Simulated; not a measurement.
**Hf5Pb: a listed cell, distorted in several ways**

Aim: see how energy, forces, stress and gap of Hf5Pb answer to swapped elements, distortions that keep the symmetry. Nothing is relaxed unless a step says so.

Program: an electronic-structure code. Level of theory: DFT PBEsol, scalar-relativistic, plane waves, PAW. These are calculated values, not measurements.

## 1. The system as given

Symmetry: P4/mmm, No. 123, tetragonal system. The conventional cell has a = 3.187 Å, b = 3.187 Å, c = 13.498 Å, α = 90.00°, β = 90.00°, γ = 90.00°. Hf (site symmetry 4mm) has 12 Hf at 3.11 to 3.19 Å as nearest neighbours. Hf (site symmetry 4mm) is surrounded by 8 Hf at 3.11 to 3.19 Å and 4 Pb at 3.27 Å. Hf (site symmetry 4/mmm) has 12 Hf at 3.17 to 3.19 Å as nearest neighbours. Around Pb (site symmetry 4/mmm) lie 4 Pb at 3.19 Å and 8 Hf at 3.27 Å.

Coordinates:

```cif
data_structure
_symmetry_space_group_name_H-M 'P 1'
_symmetry_Int_Tables_number 1
_cell_length_a 3.1866
_cell_length_b 3.1866
_cell_length_c 13.4985
_cell_angle_alpha 90.000
_cell_angle_beta 90.000
_cell_angle_gamma 90.000
_cell_volume 137.07
loop_
_atom_site_label
_atom_site_type_symbol
_atom_site_fract_x
_atom_site_fract_y
_atom_site_fract_z
_atom_site_occupancy
Hf1 Hf 0.50000 0.50000 0.33448 1
Hf2 Hf 0.50000 0.50000 0.66552 1
Hf3 Hf 0.00000 0.00000 0.17599 1
Hf4 Hf 0.00000 0.00000 0.82401 1
Hf5 Hf 0.00000 0.00000 0.50000 1
Pb1 Pb 0.50000 0.50000 0.00000 1
```

The structure comes from the Materials Project (structure only).

## 2. One element swapped, cell strained: Pb → Ge, first probe

Against the listed cell: Ge takes all sites of Pb, and lengths are scaled by 0.985 as a first guess of the size; strain xx, yy, zz, yz, xz, xy = +2.8, +2.8, +4.3, +0.0, +0.0, +0.0 %; atoms moved by 0.10 Å root mean square, at most 0.15 Å.

File input.yaml:

```yaml
crystal:
  lattice:
    - [3.2244291509, 0.0, 0.0]
    - [0.0, 3.2244291509, 0.0]
    - [0.0, 0.0, 13.8579621799]
  atoms:
    - { symbol: Hf, position: [0.5, 0.5, 0.3402613957] }
    - { symbol: Hf, position: [0.5, 0.5, 0.6597386043] }
    - { symbol: Hf, position: [0.0, 0.0, 0.1874431396] }
    - { symbol: Hf, position: [0.0, 0.0, 0.8125568604] }
    - { symbol: Hf, position: [0.0, 0.0, 0.5] }
    - { symbol: Ge, position: [0.5, 0.5, 0.0] }
basis:
  ecutwfc: 420
kpoints:
  mp_grid: { grid: [6, 6, 2] }
hamiltonian:
  xc: pbesol
scf:
  occupations: { method: gaussian, width: 0.1 }
output:
  forces: true
  stress: true
  eigenvalues: true
```

Log, shortened:

```text
Warning: RAYON_NUM_THREADS=1 ignored (pool sized by the plan → 1); use --threads N
[...]
Pseudopotentials: kind: paw
Pseudopotential: Hf, paw, valence charge 26, recommended cutoff 420 eV (normal), Hf.paw
Pseudopotential: Ge, paw, valence charge 14, recommended cutoff 420 eV (normal), Ge.paw
Functional definition: PBEsol
[...]
Crystal: 6 atoms, lattice volume = 144.080 Å³
Basis set: ecut = 420 eV, 2815 PW (Γ), exchange–correlation on 48×48×192 points (8 copies of the dense FFT grid, shifted against one another)
Bands: 87, of which v1, the nominal top of the filled ones, is band 72 counted from 1 (71 counted from 0)
Symmetry: 16 space group operations
Space group: P4/mmm (ITA 123), of the structure as read, at distance tolerance 5.2e-5 Å
k-points: 20 of 72
[...]
SCF iter   1: F=—  HF=-82242.982593 eV  |F-HF|=—  |Δ(HF+E_count)|=         —  Δρ=9.07e-3  dr2=3.64e0  ethr=1.77e-3  ⟨swp⟩=4.8  Hψ=5084  notcnv=0  defer=3
[...]
SCF iter  12: F=-82242.845674 eV  HF=-82242.845674 eV  |F-HF|=8.64e-8  |Δ(HF+E_count)|=   4.64e-8  Δρ=3.75e-6  dr2=4.50e-8  ethr=6.94e-11  ⟨swp⟩=10.2  Hψ=8353  notcnv=0
[...]
SCF converged after 12 iterations
Free energy (F): -82242.845674 eV
[...]
E sigma→0 (E₀):  -82242.817045 eV
Entropy (-TS):   -0.057258 eV (-9.543 meV/atom)
Fermi energy:    16.418021 eV
[...]
--- Forces (eV/Å), atoms counted from 1 ---
  atom   1  Hf     0.00000000     0.00000000    -0.10771473
  atom   2  Hf     0.00000000     0.00000000     0.10771473
  atom   3  Hf     0.00000000     0.00000000    -0.65794735
  atom   4  Hf    -0.00000000     0.00000000     0.65794735
  atom   5  Hf     0.00000000     0.00000000     0.00000000
  atom   6  Ge     0.00000000     0.00000000     0.00000000
[...]
--- Stress (GPa, compression-positive) ---
       -9.748786       0.000000       0.000000
        0.000000      -9.748786       0.000000
        0.000000       0.000000      -8.699787
  P = ⅓ Tr σ = -9.3991 GPa (-93.991 kbar)
--- Band table (eV; the first three rows and the last of 20) ---
[...]
```

Run time: 19 s. Hardware: 1 thread of an Arm CPU, shared host; peak memory 0.48 GiB.

## 3. One element swapped, cell strained: Pb → Ge

Changes to input.yaml since step 2:

```diff
@@ -15,3 +15,3 @@
 kpoints:
-  mp_grid: { grid: [6, 6, 2] }
+  mp_grid: { grid: [12, 12, 4] }
 hamiltonian:
```

Log, shortened:

```text
Warning: RAYON_NUM_THREADS=1 ignored (pool sized by the plan → 1); use --threads N
[...]
[... 4 set-up lines as earlier in the session ...]
[...]
Crystal: 6 atoms, lattice volume = 144.080 Å³
Basis set: ecut = 420 eV, 2815 PW (Γ), exchange–correlation on 48×48×192 points (8 copies of the dense FFT grid, shifted against one another)
Bands: 87, of which v1, the nominal top of the filled ones, is band 72 counted from 1 (71 counted from 0)
[... 2 set-up lines as earlier in the session ...]
k-points: 84 of 576
[...]
SCF iter   1: F=—  HF=-82242.983006 eV  |F-HF|=—  |Δ(HF+E_count)|=         —  Δρ=7.97e-3  dr2=2.67e0  ethr=1.77e-3  ⟨swp⟩=4.6  Hψ=21265  notcnv=0  defer=20
[...]
SCF iter  12: F=-82242.878345 eV  HF=-82242.878345 eV  |F-HF|=1.63e-8  |Δ(HF+E_count)|=   1.26e-7  Δρ=3.57e-6  dr2=3.75e-8  ethr=6.94e-11  ⟨swp⟩=9.8  Hψ=32873  notcnv=0
[...]
SCF converged after 12 iterations
Free energy (F): -82242.878345 eV
[...]
E sigma→0 (E₀):  -82242.860094 eV
Entropy (-TS):   -0.036504 eV (-6.084 meV/atom)
Fermi energy:    16.399888 eV
[...]
--- Forces (eV/Å), atoms counted from 1 ---
  atom   1  Hf     0.00000000     0.00000000    -0.08755060
  atom   2  Hf     0.00000000     0.00000000     0.08755060
  atom   3  Hf     0.00000000     0.00000000    -0.82678715
  atom   4  Hf     0.00000000     0.00000000     0.82678715
  atom   5  Hf     0.00000000     0.00000000     0.00000000
  atom   6  Ge     0.00000000     0.00000000     0.00000000
[...]
--- Stress (GPa, compression-positive) ---
       -9.777188       0.000000       0.000000
        0.000000      -9.777188       0.000000
        0.000000       0.000000      -9.408371
  P = ⅓ Tr σ = -9.6542 GPa (-96.542 kbar)
--- Band table (eV; the first three rows and the last of 84) ---
[...]
```

Run time: 74 s. Hardware: 1 thread of an Arm CPU, shared host; peak memory 0.89 GiB.

## 4. A distortion that keeps the symmetry

Against the listed cell: strain xx, yy, zz, yz, xz, xy = +0.7, +0.7, +2.2, +0.0, +0.0, +0.0 %; atoms moved by 0.03 Å root mean square, at most 0.05 Å.

File input.yaml:

```yaml
crystal:
  lattice:
    - [3.2077956456, 0.0, 0.0]
    - [0.0, 3.2077956456, 0.0]
    - [0.0, 0.0, 13.7905968639]
  atoms:
    - { symbol: Hf, position: [0.5, 0.5, 0.3306340629] }
    - { symbol: Hf, position: [0.5, 0.5, 0.6693659371] }
    - { symbol: Hf, position: [0.0, 0.0, 0.1758900741] }
    - { symbol: Hf, position: [0.0, 0.0, 0.8241099259] }
    - { symbol: Hf, position: [0.0, 0.0, 0.5] }
    - { symbol: Pb, position: [0.5, 0.5, 0.0] }
basis:
  ecutwfc: 420
kpoints:
  mp_grid: { grid: [12, 12, 4] }
hamiltonian:
  xc: pbesol
scf:
  occupations: { method: gaussian, width: 0.1 }
output:
  forces: true
  stress: true
  eigenvalues: true
  populations: true
```

Log, shortened:

```text
Warning: RAYON_NUM_THREADS=1 ignored (pool sized by the plan → 1); use --threads N
[...]
[... 2 set-up lines as earlier in the session ...]
Pseudopotential: Pb, paw, valence charge 14, recommended cutoff 420 eV (normal), Pb.paw
[... 1 set-up line as earlier in the session ...]
[...]
Crystal: 6 atoms, lattice volume = 141.905 Å³
Basis set: ecut = 420 eV, 2791 PW (Γ), exchange–correlation on 48×48×192 points (8 copies of the dense FFT grid, shifted against one another)
Bands: 87, of which v1, the nominal top of the filled ones, is band 72 counted from 1 (71 counted from 0)
[... 2 set-up lines as earlier in the session ...]
k-points: 84 of 576
[...]
Free energy (F): -89744.790026 eV
[...]
E sigma→0 (E₀):  -89744.772580 eV
Entropy (-TS):   -0.034892 eV (-5.815 meV/atom)
Fermi energy:    17.884644 eV
[...]
--- Forces (eV/Å), atoms counted from 1 ---
  atom   1  Hf     0.00000000     0.00000000     0.30007892
  atom   2  Hf     0.00000000     0.00000000    -0.30007892
  atom   3  Hf     0.00000000     0.00000000     0.12453006
  atom   4  Hf     0.00000000     0.00000000    -0.12453006
  atom   5  Hf     0.00000000     0.00000000     0.00000000
  atom   6  Pb     0.00000000     0.00000000     0.00000000
[...]
--- Stress (GPa, compression-positive) ---
       -5.435035       0.000000       0.000000
        0.000000      -5.435035       0.000000
        0.000000       0.000000      -5.504633
  P = ⅓ Tr σ = -5.4582 GPa (-54.582 kbar)
--- Band table (eV; the first three rows and the last of 84) ---
[...]
--- Löwdin populations: 6 sites ---
  site symbol       q [e]
     0     Hf     25.8478
     1     Hf     25.8478
     2     Hf     25.8292
     3     Hf     25.8292
     4     Hf     25.9184
     5     Pb     14.2708
  spilling = 0.003173 (of n_electrons = 144.000000)
```

Run time: 87 s. Hardware: 1 thread of an Arm CPU, shared host; peak memory 0.88 GiB.

By site:

```
atom  Löwdin electrons
 Hf1             25.85
 Hf2             25.85
 Hf3             25.83
 Hf4             25.83
 Hf5             25.92
 Pb6             14.27
```

The Löwdin counts miss 0.46 of the 144 electrons, which the atomic orbitals do not span, so they are no charges.

## 5. Substitution of an element, cell strained: Pb → Ge, first probe

What differs from the listed cell: Ge takes all sites of Pb, and lengths are scaled by 0.985 as a first guess of the size; strain xx, yy, zz, yz, xz, xy = +5.0, +5.0, +5.0, +0.0, +0.0, +0.0 %.

File input.yaml:

```yaml
crystal:
  lattice:
    - [3.2946250325, 0.0, 0.0]
    - [0.0, 3.2946250325, 0.0]
    - [0.0, 0.0, 13.9559260201]
  atoms:
    - { symbol: Hf, position: [0.5, 0.5, 0.33448228] }
    - { symbol: Hf, position: [0.5, 0.5, 0.66551772] }
    - { symbol: Hf, position: [0.0, 0.0, 0.1759868] }
    - { symbol: Hf, position: [0.0, 0.0, 0.8240132] }
    - { symbol: Hf, position: [0.0, 0.0, 0.5] }
    - { symbol: Ge, position: [0.5, 0.5, 0.0] }
basis:
  ecutwfc: 420
kpoints:
  mp_grid: { grid: [6, 6, 2] }
hamiltonian:
  xc: pbesol
scf:
  occupations: { method: gaussian, width: 0.1 }
output:
  forces: true
  stress: true
  eigenvalues: true
```

Log, shortened:

```text
[...]
SCF converged after 12 iterations
Free energy (F): -82242.455094 eV
[...]
E sigma→0 (E₀):  -82242.428748 eV
Entropy (-TS):   -0.052694 eV (-8.782 meV/atom)
Fermi energy:    15.491179 eV
[...]
--- Forces (eV/Å), atoms counted from 1 ---
  atom   1  Hf     0.00000000     0.00000000    -0.12552567
  atom   2  Hf     0.00000000     0.00000000     0.12552567
  atom   3  Hf     0.00000000     0.00000000    -0.31068706
  atom   4  Hf     0.00000000     0.00000000     0.31068706
  atom   5  Hf     0.00000000     0.00000000     0.00000000
  atom   6  Ge    -0.00000000    -0.00000000     0.00000000
[...]
--- Stress (GPa, compression-positive) ---
      -14.331745       0.000000       0.000000
        0.000000     -14.331745       0.000000
        0.000000       0.000000     -13.201571
  P = ⅓ Tr σ = -13.9550 GPa (-139.550 kbar)
--- Band table (eV; the first three rows and the last of 20) ---
[...]
```

Wall time 23 s (1 thread of an Arm CPU, shared host); peak memory 0.5 GiB.

## 6. Substitution of an element, cell strained: Pb → Ge

Changes to input.yaml since step 5:

```diff
@@ -15,3 +15,3 @@
 kpoints:
-  mp_grid: { grid: [6, 6, 2] }
+  mp_grid: { grid: [12, 12, 4] }
 hamiltonian:
@@ -24 +24,2 @@
   eigenvalues: true
+  populations: true
```

Log:

```text
Warning: RAYON_NUM_THREADS=1 ignored (pool sized by the plan → 1); use --threads N
Engine: dft, aarch64-unknown-linux-gnu
[... 4 set-up lines as earlier in the session ...]
  exchange = pbesol_x
  correlation = pbesol_c
Crystal: 6 atoms, lattice volume = 151.485 Å³
Basis set: ecut = 420 eV, 2983 PW (Γ), exchange–correlation on 48×48×192 points (8 copies of the dense FFT grid, shifted against one another)
Bands: 87, of which v1, the nominal top of the filled ones, is band 72 counted from 1 (71 counted from 0)
[... 1 set-up line as earlier in the session ...]
Space group: P4/mmm (ITA 123), of the structure as read, at distance tolerance 5.3e-5 Å
k-points: 84 of 576
Non-local potential: Hf, projectors of the file, l = 0: 3, l = 1: 2, l = 2: 2, l = 3: 3
Non-local potential: Ge, projectors of the file, l = 0: 2, l = 1: 2, l = 2: 3, l = 3: 1
PAW form: soft (Blöchl's): semilocal exchange-correlation on the pseudo side does not see the compensation charge
PAW frozen core: Hf, regenerated for the run's functional, and the local potential with it (the file was generated under x = pbe(κ = 0.804, μ = 0.2195149727645171), c = pbe(β = 0.06672455060314922))
PAW frozen core: Ge, regenerated for the run's functional, and the local potential with it (the file was generated under x = pbe(κ = 0.804, μ = 0.2195149727645171), c = pbe(β = 0.06672455060314922))
PAW one-centre angular grid: Hf, 590 points (default); XC on 64 Gauss nodes
PAW one-centre angular grid: Ge, 590 points (default); XC on 64 Gauss nodes
Initial density: superposition of atomic densities (neutral atoms: chi_scale 0, normalization atom), corrected by the library's trained network
Initial wavefunctions: pseudopotential atomic-orbital guess
Functional: x = pbesol(κ = 0.804, μ = 0.12345679012345678), c = pbesol(β = 0.046)
SCF iter   1: F=—  HF=-82242.594753 eV  |F-HF|=—  |Δ(HF+E_count)|=         —  Δρ=7.87e-3  dr2=2.60e0  ethr=1.77e-3  ⟨swp⟩=4.9  Hψ=21365  notcnv=0  defer=12
preconditioner: auto → Kerker (q_TF=auto, 2.705 Å⁻¹)  [metal: Δε(μ)=0.002 eV  Ē_g=17.623 eV  σ=0.100 eV  W_gap=0.01  n_scr=52 (ndim 8)  ℏωp=34.9 eV  f_vac=0.000  D(μ)=6.63/eV (n_scr^D=60)]
SCF iter   2: F=—  HF=-82242.535004 eV  |F-HF|=—  |Δ(HF+E_count)|=   5.97e-2  Δρ=3.89e-3  dr2=7.02e-1  ethr=1.77e-3  ⟨swp⟩=1.0  Hψ=8484  notcnv=0  defer=15
SCF iter   3: F=—  HF=-82242.514880 eV  |F-HF|=—  |Δ(HF+E_count)|=   2.01e-2  Δρ=1.64e-3  dr2=8.16e-2  ethr=4.88e-4  ⟨swp⟩=1.0  Hψ=6711  notcnv=0  defer=23
SCF iter   4: F=—  HF=-82242.508532 eV  |F-HF|=—  |Δ(HF+E_count)|=   6.35e-3  Δρ=1.13e-3  dr2=1.17e-2  ethr=5.66e-5  ⟨swp⟩=2.0  Hψ=8242  notcnv=0  defer=23
SCF iter   5: F=—  HF=-82242.506932 eV  |F-HF|=—  |Δ(HF+E_count)|=   1.60e-3  Δρ=3.50e-4  dr2=8.93e-4  ethr=8.13e-6  ⟨swp⟩=2.0  Hψ=7864  notcnv=0  defer=38
SCF iter   6: F=—  HF=-82242.506854 eV  |F-HF|=—  |Δ(HF+E_count)|=   7.79e-5  Δρ=1.80e-4  dr2=1.03e-4  ethr=6.20e-7  ⟨swp⟩=2.0  Hψ=11571  notcnv=0  defer=146
SCF iter   7: F=—  HF=-82242.506849 eV  |F-HF|=—  |Δ(HF+E_count)|=   5.39e-6  Δρ=1.03e-4  dr2=1.60e-5  ethr=7.17e-8  ⟨swp⟩=2.2  Hψ=12956  notcnv=0  defer=146
SCF iter   8: F=—  HF=-82242.506862 eV  |F-HF|=—  |Δ(HF+E_count)|=   1.36e-5  Δρ=4.75e-5  dr2=7.10e-6  ethr=1.11e-8  ⟨swp⟩=2.2  Hψ=13115  notcnv=0  defer=331
SCF iter   9: F=—  HF=-82242.506858 eV  |F-HF|=—  |Δ(HF+E_count)|=   4.44e-6  Δρ=1.78e-5  dr2=1.28e-6  ethr=4.93e-9  ⟨swp⟩=2.0  Hψ=12530  notcnv=0  defer=331
SCF iter  10: F=—  HF=-82242.506858 eV  |F-HF|=—  |Δ(HF+E_count)|=   1.53e-7  Δρ=1.03e-5  dr2=3.76e-7  ethr=8.89e-10  ⟨swp⟩=2.2  Hψ=12932  notcnv=0  defer=331
SCF iter  11: F=—  HF=-82242.506858 eV  |F-HF|=—  |Δ(HF+E_count)|=   2.61e-8  Δρ=3.28e-6  dr2=2.68e-8  ethr=6.94e-11  ⟨swp⟩=10.1  Hψ=41606  notcnv=0
SCF iter  12: F=-82242.506858 eV  HF=-82242.506858 eV  |F-HF|=3.39e-8  |Δ(HF+E_count)|=   2.06e-8  Δρ=2.63e-6  dr2=2.32e-8  ethr=1.86e-11  ⟨swp⟩=5.4  Hψ=28178  notcnv=0
SCF 1 converged in 12 iterations: F = -82242.506858 eV  dr2 = 2.32e-8
```

Wall time 1.8 min (1 thread of an Arm CPU, shared host).

The run hit its time limit, so its numbers aren't used.

## 7. All points side by side

```
step                                                case  energy (meV/atom)  pressure (GPa)  largest force (eV/Å)  gap on the mesh (eV)
   3         one element swapped, cell strained: Pb → Ge                n/a            -9.7                  0.83                  0.00
   4                a distortion that keeps the symmetry               +0.0            -5.5                  0.30                  0.00
   6  substitution of an element, cell strained: Pb → Ge            timeout
```

Energies are counted from step 4, with the smearing taken to zero. Other atoms or functionals have another zero of energy (n/a). A gap of 0.00 means none on the mesh at this level.

**Reading.** The runs treat Hf, Pb without spin-orbit coupling.
